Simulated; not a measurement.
# An interface of GaP on Si, part 2 of 3

This session takes Si and sets out to strain GaP to the base's plane, then build the interface, and read its line-up and energy.

DFT PBE, scalar-relativistic, plane waves, PAW. The steps go on from the part before.

## (6) The interface relaxed

Contents of input.yaml:

```yaml
crystal:
  lattice:
    - [3.8677060746, 0.0, 0.0]
    - [0.0, 5.469762386, 0.0]
    - [0.0, 0.0, 16.311575431]
  atoms:
    - { symbol: Si, position: [-0.5, 0.0, 0.0306530784] }
    - { symbol: Si, position: [0.0, -0.25, 0.0306530784] }
    - { symbol: Si, position: [-1.0, -0.5, 0.1492101758] }
    - { symbol: Si, position: [-0.5, -0.75, 0.1492101758] }
    - { symbol: Si, position: [-1.5, -1.0, 0.2677672732] }
    - { symbol: Si, position: [-1.0, -1.25, 0.2677672732] }
    - { symbol: Si, position: [-2.0, -1.5, 0.3863243706] }
    - { symbol: Si, position: [-1.5, -1.75, 0.3863243706] }
    - { symbol: Ga, position: [-1.5, -1.75, 0.5334593762] }
    - { symbol: P, position: [-0.9999994302, -1.4985927418, 0.5334591468] }
    - { symbol: Ga, position: [-1.999997679, -1.2500279635, 0.6532109927] }
    - { symbol: P, position: [-1.4999971091, -0.9986207054, 0.6532107633] }
    - { symbol: Ga, position: [-2.4999953579, -0.7500559271, 0.7729626092] }
    - { symbol: P, position: [-1.9999947881, -0.4986486689, 0.7729623798] }
    - { symbol: Ga, position: [-2.9999930369, -0.2500838906, 0.8927142257] }
    - { symbol: P, position: [-2.4999924671, 0.0013233675, 0.8927139963] }
basis:
  ecutwfc: 420
kpoints:
  mp_grid: { grid: [7, 5, 2] }
hamiltonian:
  xc: pbe
scf:
  occupations: { method: gaussian, width: 0.05 }
output:
  forces: true
  stress: true
  eigenvalues: true
  populations: true
  write_density: true
  write_potential: true
  elf: true
  volumetric_format: npy
relax:
  adjacent_minimum: "off"
  f_tol: 0.02
  max_steps: 70
  cell: { fix: [a, b, gamma, alpha, beta], stress_tol: 0.15 }
```

The run is started by

```sh
> dft run input.yaml --threads 4 --pin off --max-ram 10240MiB --backend cpu --events-out ev --progress --plain --runs-dir out
```

Standard output:

```text
Warning: the atoms were moved onto the symmetric positions of the space group found under crystal.symmetry.tolerance 1.0e-5 (fractional; no operation is sought that the atoms, as they stand in a round, miss by more than twice it, and no atom is moved by as much as it), and the run uses the moved positions. Before a round's move an operation carried an atom to 4.37e-5 Å from where it should land, the largest such distance. Atom 15 (counting from 0) moved farthest, by 2.91e-5 Å; the longest move in fractions of the cell, of whichever atom, is 0.75 of the tolerance, in 1 round. To run the atoms as typed, lower crystal.symmetry.tolerance until the operations that they miss are no longer found, or set crystal.symmetry.detect: false (a key that needs symmetry detection or time reversal refuses this as the deck is read). The positions used, in the order of the run's atom list: position: [-0.5, 0.0, 0.0306530784]; position: [-4.2500725161431774e-17, -0.25, 0.0306530784]; position: [-1.0, -0.5, 0.1492101758]; position: [-0.5, -0.75, 0.1492101758]; position: [-1.5, -1.0, 0.2677672732]; position: [-1.0, -1.25, 0.2677672732]; position: [-2.0, -1.5, 0.3863243706]; position: [-1.5, -1.75, 0.3863243706]; position: [-1.5, -1.75, 0.5334593762]; position: [-1.0, -1.4985927418, 0.5334591468]; position: [-2.0, -1.2500279635, 0.6532109927]; position: [-1.5, -0.9986207054, 0.6532107633]; position: [-2.5, -0.7500559271, 0.7729626092]; position: [-2.0, -0.4986486689, 0.7729623798]; position: [-3.0, -0.2500838906, 0.8927142257]; position: [-2.5, 0.0013233675, 0.8927139963];
Warning: RAYON_NUM_THREADS=4 ignored (pool sized by the plan → 4); use --threads N
Engine: dft, x86_64-unknown-linux-gnu
Pseudopotentials: kind: paw
Pseudopotential: Si, paw, valence charge 4, recommended cutoff 420 eV (normal), Si.paw
Pseudopotential: Ga, paw, valence charge 13, recommended cutoff 420 eV (normal), Ga.paw
Pseudopotential: P, paw, valence charge 5, recommended cutoff 420 eV (normal), P.paw
Functional definition: PBE
  parameter kappa = 0.804
  parameter beta = 0.06672455060314922
  exchange = pbe_x(kappa = kappa, mu = beta*pi^2/3)
  correlation = pbe_c(beta = beta)
Crystal: 16 atoms, lattice volume = 345.078 Å³
Basis set: ecut = 420 eV, 6785 PW (Γ), exchange–correlation on 54×80×240 points (8 copies of the dense FFT grid, shifted against one another)
Bands: 68, of which v1, the nominal top of the filled ones, is band 52 counted from 1 (51 counted from 0)
Symmetry: 2 space group operations
Space group: Pm (ITA 6), of the structure as read, at distance tolerance 7.0e-5 Å
k-points: 24 of 70 (time reversal used)
Non-local potential: Si, projectors of the file, l = 0: 2, l = 1: 2, l = 2: 2
Non-local potential: Ga, projectors of the file, l = 0: 2, l = 1: 2, l = 2: 3, l = 3: 1
Non-local potential: P, projectors of the file, l = 0: 2, l = 1: 2, l = 2: 2
PAW form: soft (Blöchl's): semilocal exchange-correlation on the pseudo side does not see the compensation charge
PAW one-centre angular grid: Si, 110 points (default); XC on 64 Gauss nodes
PAW one-centre angular grid: Ga, 590 points (default); XC on 64 Gauss nodes
PAW one-centre angular grid: P, 110 points (default); XC on 64 Gauss nodes
Initial density: superposition of atomic densities (neutral atoms: chi_scale 0, normalization atom), corrected by the library's trained network
Initial wavefunctions: pseudopotential atomic-orbital guess
Functional: x = pbe(κ = 0.804, μ = 0.2195149727645171), c = pbe(β = 0.06672455060314922)
SCF iter   1: F=—  HF=-23241.912754 eV  |F-HF|=—  |Δ(HF+E_count)|=         —  Δρ=2.13e-3  dr2=2.84e-2  ethr=1.77e-3  ⟨swp⟩=8.5  Hψ=8095  notcnv=0  defer=37
preconditioner: auto → Resta (q_TF=auto, 2.234 Å⁻¹)  ε∞=4.0  [insulator: Δε(μ)=0.245 eV  Ē_g=11.734 eV  σ=0.050 eV  W_gap=1.00  n_scr=62 (ndim 8)  ℏωp=20.4 eV  f_vac=0.023  D(μ)=0.00/eV (n_scr^D=0)  ε∞_Penn≈4.0]
SCF iter   2: F=—  HF=-23241.902960 eV  |F-HF|=—  |Δ(HF+E_count)|=   9.79e-3  Δρ=1.27e-3  dr2=5.91e-3  ethr=2.73e-5  ⟨swp⟩=2.1  Hψ=3210  notcnv=0  defer=144
SCF iter   3: F=—  HF=-23241.903763 eV  |F-HF|=—  |Δ(HF+E_count)|=   8.03e-4  Δρ=5.48e-4  dr2=1.65e-3  ethr=5.69e-6  ⟨swp⟩=2.0  Hψ=2636  notcnv=0  defer=144
SCF iter   4: F=—  HF=-23241.903868 eV  |F-HF|=—  |Δ(HF+E_count)|=   1.05e-4  Δρ=1.76e-4  dr2=1.78e-4  ethr=1.59e-6  ⟨swp⟩=2.0  Hψ=2636  notcnv=0  defer=144
SCF iter   5: F=—  HF=-23241.904007 eV  |F-HF|=—  |Δ(HF+E_count)|=   1.39e-4  Δρ=6.51e-5  dr2=6.11e-5  ethr=1.71e-7  ⟨swp⟩=2.9  Hψ=2174  notcnv=0  defer=144
SCF iter   6: F=—  HF=-23241.903951 eV  |F-HF|=—  |Δ(HF+E_count)|=   5.69e-5  Δρ=4.64e-5  dr2=2.34e-5  ethr=5.87e-8  ⟨swp⟩=2.0  Hψ=2601  notcnv=0  defer=144
SCF iter   7: F=—  HF=-23241.903956 eV  |F-HF|=—  |Δ(HF+E_count)|=   5.21e-6  Δρ=1.81e-5  dr2=2.89e-6  ethr=2.25e-8  ⟨swp⟩=2.2  Hψ=2042  notcnv=0  defer=144
SCF iter   8: F=—  HF=-23241.903958 eV  |F-HF|=—  |Δ(HF+E_count)|=   1.82e-6  Δρ=6.67e-6  dr2=1.01e-6  ethr=2.78e-9  ⟨swp⟩=2.0  Hψ=2638  notcnv=0  defer=144
SCF iter   9: F=-23241.903958 eV  HF=-23241.903958 eV  |F-HF|=1.98e-8  |Δ(HF+E_count)|=   1.43e-7  Δρ=2.43e-6  dr2=7.88e-8  ethr=9.62e-11  ⟨swp⟩=19.5  Hψ=16680  notcnv=0
SCF 1 converged in 9 iterations: F = -23241.903958 eV  dr2 = 7.88e-8
relax step   1: F+E_penalty+E_count = -23241.90395766 eV  Δ(F+E_penalty+E_count) = +0.000e0 eV  max|allowed force component| = 2.319e0 eV/Å  Δτ_max = 0.0000 Å  P = +1.751 GPa  Ω = 345.078 Å³  fix = [a, b, alpha, beta, gamma]  reactions: a +1.312, b +2.826 GPa; alpha +0.135 GPa/rad  (9 SCF iters, dr2 threshold 1.00e-7 eV, accepted)
[... from here on, the SCF cycles and remarks between the steps are left out ...]
relax step   2: F+E_penalty+E_count = -23242.25743119 eV  Δ(F+E_penalty+E_count) = -3.535e-1 eV  max|allowed force component| = 7.308e-1 eV/Å  Δτ_max = 0.1271 Å  P = +2.076 GPa  Ω = 342.071 Å³  energy of the carried Pulay correction = +5.476e-4 eV  fix = [a, b, alpha, beta, gamma]  reactions: a +1.883, b +3.923 GPa; alpha +0.007 GPa/rad  (8 SCF iters, dr2 threshold 1.60e-6 eV, accepted)
relax step   3: F+E_penalty+E_count = -23242.29911194 eV  Δ(F+E_penalty+E_count) = -4.168e-2 eV  max|allowed force component| = 1.755e-1 eV/Å  Δτ_max = 0.0491 Å  P = +2.092 GPa  Ω = 341.705 Å³  energy of the carried Pulay correction = +6.146e-4 eV  fix = [a, b, alpha, beta, gamma]  reactions: a +2.045, b +4.090 GPa; alpha -0.005 GPa/rad  (7 SCF iters, dr2 threshold 1.60e-6 eV, accepted)
relax step   4: F+E_penalty+E_count = -23242.29671915 eV  Δ(F+E_penalty+E_count) = +2.393e-3 eV  max|allowed force component| = 1.401e-1 eV/Å  Δτ_max = 0.0763 Å  P = +2.199 GPa  Ω = 341.102 Å³  energy of the carried Pulay correction = +7.251e-4 eV  fix = [a, b, alpha, beta, gamma]  (6 SCF iters, dr2 threshold 1.60e-6 eV, rejected (line search))
relax step   5: F+E_penalty+E_count = -23242.30526975 eV  Δ(F+E_penalty+E_count) = -6.158e-3 eV  max|allowed force component| = 2.160e-2 eV/Å  Δτ_max = 0.0382 Å  P = +2.055 GPa  Ω = 341.761 Å³  energy of the carried Pulay correction = +6.044e-4 eV  fix = [a, b, alpha, beta, gamma]  reactions: a +2.018, b +4.128 GPa; alpha -0.000 GPa/rad  (11 SCF iters, accepted)
relax step   6: F+E_penalty+E_count = -23242.30551939 eV  Δ(F+E_penalty+E_count) = -2.496e-4 eV  max|allowed force component| = 3.727e-3 eV/Å  Δτ_max = 0.0070 Å  P = +2.042 GPa  Ω = 341.804 Å³  energy of the carried Pulay correction = +5.964e-4 eV  fix = [a, b, alpha, beta, gamma]  reactions: a +2.005, b +4.110 GPa; alpha +0.001 GPa/rad  (6 SCF iters, dr2 threshold 2.92e-8 eV, accepted)
relax step   7: F+E_penalty+E_count = -23242.30496545 eV  Δ(F+E_penalty+E_count) = +5.539e-4 eV  max|allowed force component| = 3.740e-3 eV/Å  Δτ_max = 0.0000 Å  P = +2.040 GPa  Ω = 341.804 Å³  fix = [a, b, alpha, beta, gamma]  reactions: a +2.005, b +4.109 GPa; alpha +0.001 GPa/rad  stress off target by 7.11e-3 GPa on what of the cell is left free  SCF on the basis re-selected at this cell (its energy is not comparable with the rows above)  (5 SCF iters)
basis re-selected at this cell: Δ(F+E_penalty+E_count) = +5.539e-4 eV, ΔP = -0.001 GPa vs the last step (what re-selecting the basis moved, of the pressure what is left beyond the Pulay correction that the steps carried, after the strain that the cell walked since its last selection, with what the two solves' SCF thresholds leave and, on support functions, any second-order correction that the steps lacked; it is no measure of the basis error at this ecutwfc). The dense FFT grid was sized anew with the basis: this SCF ran on 27×40×108 points, the steps before it on 27×40×120, so part of this shift can come from that change (see relax.cell in the input reference). This SCF's stress stands 7.11e-3 GPa from its target on what of the cell is left free (relax.cell.stress_tol is 1.50e-1 GPa) and its largest allowed force component is 3.74e-3 eV/Å (relax.f_tol is 2.00e-2 eV/Å): within both
SCF converged after 5 iterations
Free energy (F): -23242.304965 eV
Harris-Foulkes:  -23242.304965 eV  (|F-HF|=8.73e-11)
Internal energy: -23242.304965 eV  (E = F + TS)
E sigma→0 (E₀):  -23242.304965 eV
Fermi energy:    6.488914 eV
--- Per-component energies (eV) ---
  E_band       = -283.657133
  E_kinetic    = 1066.814206
  E_local      = -14736.007644  (includes V_loc(G=0)·N_el)
  E_nonlocal   = 2041.965758
  E_hartree    = 6942.527916
  E_xc         = -963.801187
  E_vxc        = -848.730627  (∫ρ·V_xc dr)
  E_paw        = -14333.829586  (= ΣΔE_a)
  E_vpaw       = -1692.753649  (= ΣTr[D̂ρ^β])
  E_aug_tail   = -0.000389  (compensation charges beyond the density's cutoff)
  E_ewald      = -3259.974039
  E_smearing   = -0.000000  (= −TS)
  E_closure    = -0.000000  (closes the sum)
  Σ components = -23242.304965   (vs F -23242.304965, Δ=0.00e0)
--- Forces (eV/Å), atoms counted from 1 ---
  atom   1  Si     0.00000000     0.00062183     0.00145814
  atom   2  Si     0.00000000    -0.00031265    -0.00132440
  atom   3  Si     0.00000000    -0.00080700    -0.00010160
  atom   4  Si     0.00000000    -0.00044823    -0.00007418
  atom   5  Si     0.00000000    -0.00016746     0.00032374
  atom   6  Si     0.00000000    -0.00038058     0.00014510
  atom   7  Si     0.00000000     0.00008239    -0.00051082
  atom   8  Si     0.00000000    -0.00093412     0.00129904
  atom   9  Ga     0.00000000     0.00060687     0.00031195
  atom  10  P      0.00000000    -0.00301201    -0.00249863
  atom  11  Ga     0.00000000     0.00341912     0.00111783
  atom  12  P      0.00000000     0.00031517    -0.00131347
  atom  13  Ga     0.00000000     0.00374027    -0.00168925
  atom  14  P      0.00000000     0.00027024     0.00145160
  atom  15  Ga     0.00000000     0.00031057    -0.00149730
  atom  16  P      0.00000000    -0.00330419     0.00290239
  max |Σ_I F_I| component: 2.44e-7 eV/Å
--- Stress (GPa, compression-positive) ---
        2.004948       0.000000       0.000000
        0.000000       4.108921      -0.000580
        0.000000      -0.000580       0.007106
  P = ⅓ Tr σ = 2.0403 GPa (20.403 kbar)
--- Band table (eV; the first three rows and the last of 24) ---
  k-point 0: bands = ["-8.8969", "-8.8436", "-8.8317", "-8.8016", "-8.7880", "-8.7746", "-8.7440", "-8.7266", "-8.7099", "-8.7004", "-8.5558", "-8.5495", "-8.4876", "-8.4875", "-8.4674", "-8.4659", "-8.4499", "-8.4492", "-8.4050", "-8.4046", "-6.4618", "-5.8689", "-5.6182", "-4.7592", "-4.3561", "-3.5995", "-2.3488", "-1.9340", "-1.3222", "-0.6941", "-0.3144", "0.4396", "0.8667", "1.5785", "2.0543", "2.4668", "2.6083", "2.9900", "3.1253", "3.4958", "3.5391", "3.5571", "3.8832", "4.2239", "4.4365", "4.6550", "5.3853", "5.4900", "5.5647", "5.8719", "6.0299", "6.2005", "6.7833", "6.9584", "7.1846", "7.6404", "7.6828", "8.2689", "8.5518", "8.5984", "8.8118", "8.9993", "9.2978", "9.5886", "9.9168", "9.9933", "10.0250", "10.0562"]
[... 3 lines left out ...]
--- Relaxed structure (6 steps of the walk, 5 accepted, 1 SCFs on fresh bases) ---
  F+E_penalty+E_count = -23242.30496545 eV   max|allowed force component| = 3.740e-3 eV/Å   (the final SCF, on the basis selected at the relaxed cell)
  cell:  # Å, volume = 341.8043 Å³
    - [3.8677060746, 0.0, 0.0]
    - [0.0, 5.469762386, -1.1042493821307567e-113]
    - [0.0, -3.2930218572863947e-113, 16.156808982441397]
  atoms:
    - { symbol: Si, position: [-0.5, -0.018102142235035198, 0.03592925936077567] }
    - { symbol: Si, position: [-4.250072516143178e-17, -0.26411290694608447, 0.03803109940738113] }
    - { symbol: Si, position: [-1.0, -0.5119784709378795, 0.1555561426690881] }
    - { symbol: Si, position: [-0.5, -0.7514945589920412, 0.1495091703895051] }
    - { symbol: Si, position: [-1.5, -1.0119727189350087, 0.2660170414087095] }
    - { symbol: Si, position: [-1.0, -1.2514848824648726, 0.27205956880876975] }
    - { symbol: Si, position: [-2.0, -1.5180826608783304, 0.38563875414359927] }
    - { symbol: Si, position: [-1.5, -1.7640929580924753, 0.38354490751734127] }
    - { symbol: Ga, position: [-1.5, -1.7466117778219217, 0.5352282134916011] }
    - { symbol: P, position: [-1.0, -1.4879431900951492, 0.5305613333710106] }
    - { symbol: Ga, position: [-2.0, -1.2294644563249895, 0.6481526973962652] }
    - { symbol: P, position: [-1.5, -0.9876657856798728, 0.6549544347294471] }
    - { symbol: Ga, position: [-2.5000000000000004, -0.7294652359841363, 0.7734281602591632] }
    - { symbol: P, position: [-2.0, -0.48766627054414324, 0.7666255975013239] }
    - { symbol: Ga, position: [-3.0, -0.24661872395015233, 0.8863553111767954] }
    - { symbol: P, position: [-2.5000000000000004, 0.0120502100820917, 0.8910115943692238] }
--- Löwdin populations: 16 sites ---
  site symbol       q [e]
     0     Si      3.8416
     1     Si      4.0011
     2     Si      3.9574
     3     Si      3.9593
     4     Si      3.9574
     5     Si      3.9593
     6     Si      3.8416
     7     Si      4.0011
     8     Ga     12.9892
     9      P      5.0227
    10     Ga     12.9471
    11      P      4.9913
    12     Ga     12.9471
    13      P      4.9913
    14     Ga     12.9892
    15      P      5.0227
  spilling = 0.005584 (of n_electrons = 104.000000)
```

Wall time 2.3 min (4 threads of Intel Xeon Platinum 8259CL at 2.50GHz (Skylake/Cascade Lake), shared host); peak memory 1.2 GiB.

Relaxation path:

| step | E - E(step 1) (eV/cell) | largest force component (eV/Å) | pressure (GPa) | volume (Å³) |
| --- | --- | --- | --- | --- |
| 1 | 0.0000 | 2.3187 | 1.75 | 345.08 |
| 2 | -0.3535 | 0.7308 | 2.08 | 342.07 |
| 3 | -0.3952 | 0.1755 | 2.09 | 341.70 |
| 4 | -0.3928 | 0.1401 | 2.20 | 341.10 |
| 5 | -0.4013 | 0.0216 | 2.05 | 341.76 |
| 6 | -0.4016 | 0.0037 | 2.04 | 341.80 |
| 7 | -0.4010 | 0.0037 | 2.04 | 341.80 |

Step 1 is the start. Step 7 repeats the geometry before it on a plane-wave basis chosen anew for that cell, so its energy need not be comparable with the rows above. Step 4 was tried and not accepted.

|  | before | after | change |
| --- | --- | --- | --- |
| a (Å) | 3.868 | 3.868 | 0.0 % |
| b (Å) | 5.470 | 5.470 | 0.0 % |
| c (Å) | 16.312 | 16.157 | -0.9 % |
| volume (Å³/atom) | 21.57 | 21.36 | -0.9 % |
| shortest distance (Å) | 2.250 | 2.333 | +3.7 % |
| space group (0.01 Å) | Pm | Pmn2_1 | changed |

Plane-averaged electrostatic potential energy of an electron across the stack, counted from the valence-band top:

z (Å), V (eV) and a bar:
```
     0.00      -2.64 #################
     0.30      -7.01 #####
     0.60      -8.82 
     0.90      -7.04 #####
     1.20      -3.19 ###############
     1.50      -0.95 ######################
     1.80      -2.49 #################
     2.39      -8.81 
     2.69      -7.88 ###
     2.99      -4.28 ############
     3.29      -1.22 #####################
     3.59      -1.66 ####################
     3.89      -5.24 ##########
     4.19      -8.40 #
     4.49      -8.51 #
     4.79      -5.47 #########
     5.09      -1.79 ###################
     5.39      -1.13 #####################
     5.68      -4.12 #############
     6.28      -8.72 
     6.58      -6.13 #######
     6.88      -1.56 ####################
     7.18       1.43 ############################
     7.48       2.11 ##############################
     7.78       0.59 ##########################
     8.08      -3.18 ###############
     8.38      -6.31 #######
     8.68      -6.91 #####
     8.98      -5.03 ##########
     9.28      -1.97 ###################
     9.57      -0.52 #######################
    10.17      -5.25 ##########
    10.47      -7.15 #####
    10.77      -6.59 ######
    11.07      -3.75 ##############
    11.37      -0.83 ######################
    11.67      -1.31 #####################
    11.97      -4.55 ############
    12.27      -6.95 #####
    12.57      -6.91 #####
    12.87      -4.54 ############
    13.16      -1.55 ####################
    13.46      -0.58 #######################
    14.06      -5.66 #########
    14.36      -7.01 #####
    14.66      -5.78 ########
    14.96      -2.23 ##################
    15.26       1.19 ###########################
    15.56       2.13 ##############################
    15.86       0.98 ###########################
```

Per atom:

```csv
atom,Löwdin electrons
Si1,3.84
Si2,4.00
Si3,3.96
Si4,3.96
Si5,3.96
Si6,3.96
Si7,3.84
Si8,4.00
Ga9,12.99
P10,5.02
Ga11,12.95
P12,4.99
Ga13,12.95
P14,4.99
Ga15,12.99
P16,5.02
```

The Löwdin counts miss 0.58 of the 104 electrons, which the atomic orbitals do not span, so they are no charges.

Density in a lattice plane of the grid's cell (edges 5.47 and 16.16 Å, at 0.000 of the third edge), which holds Si and P and Ga.

Ten even steps from ' ' (0.01 e/Å³) to '@' (40.71 e/Å³):
```
                
            ##  
                
                
                
                
            @@  
                
                
                
                
                
                
                
                
                
                
                
                
                
```
Columns run along the first of these edges and rows up along the second, over one cell in 8 and 20 even steps from the bottom left corner. Atoms in the plane (fractional): Si at (0.74, 0.04), Si at (0.49, 0.16), Si at (0.75, 0.27), Si at (0.48, 0.39), P at (0.51, 0.53), Ga at (0.77, 0.65), P at (0.51, 0.77), Ga at (0.75, 0.89).

ELF in the same plane.

Ten even steps from ' ' (0.01) to '@' (0.94):
```
        ####++::
::      --::  ::
..    ::**--..::
    --##==@@**..
    ==##  ##**  
..    ++%%##::::
::      ::::....
..    ==****::::
    ++%%  %%##..
    ::**==%%**  
      ==@@%%==  
    ++----**==  
    ====++@@%%--
--    ..**%%--++
==    ..##%%::++
    ::++##@@##::
    ++====**==  
..  ..==%%@@##--
==    ..##**--++
::    ..##@@**==
```
Columns run along the first of these edges and rows up along the second, over one cell in 8 and 20 even steps from the bottom left corner. Atoms in the plane (fractional): Si at (0.74, 0.04), Si at (0.49, 0.16), Si at (0.75, 0.27), Si at (0.48, 0.39), P at (0.51, 0.53), Ga at (0.77, 0.65), P at (0.51, 0.77), Ga at (0.75, 0.89).

Both are smooth fields of the valence electrons: close to the nuclei they are not physical.

Outside the cores ELF peaks at 0.96 on the Si–Si line, 1.1 Å from Si; 0.94 beside Si, off the lines to its neighbours, 1.1 Å from Si; 0.91 on the P–Ga line, 0.9 Å from P.

The plane's vectors are held, so a pressure remains.

## (7) What the interface gives

The line-up uses the running mean of the potential in each layer's middle and the two bulk runs.

```csv
quantity,value
distance across the interface (one of the two),2.34 Å
slope of the mean potential in base and film,"0.000, 0.000 eV/Å"
"bulk gaps, base and strained film","0.61 eV, 1.53 eV"
"valence band offset, film less base",-0.37 eV
"conduction band offset, film less base",+0.55 eV
type of alignment,I (straddling)
"excess energy, both interfaces",1.82 J/m²
gap of the stack on the mesh,0.58 eV
```

## (8) The interface cell

8 atoms of GaP (110) lie on 8 atoms of Si (110), repeated as a superlattice. The planes that meet are Si and GaP at one interface, Si and GaP at the other. The film is shifted by (0.5, 0.5) of the plane's vectors.

The stack as built. Layers, bottom to top:

```csv
plane,atoms per cell,height over the lowest (Å)
1,Si2,0.00
2,Si2,1.93
3,Si2,3.87
4,Si2,5.80
5,GaP,7.75
6,GaP,9.70
7,GaP,11.66
8,GaP,13.61
```

[end of part 2 of 3]
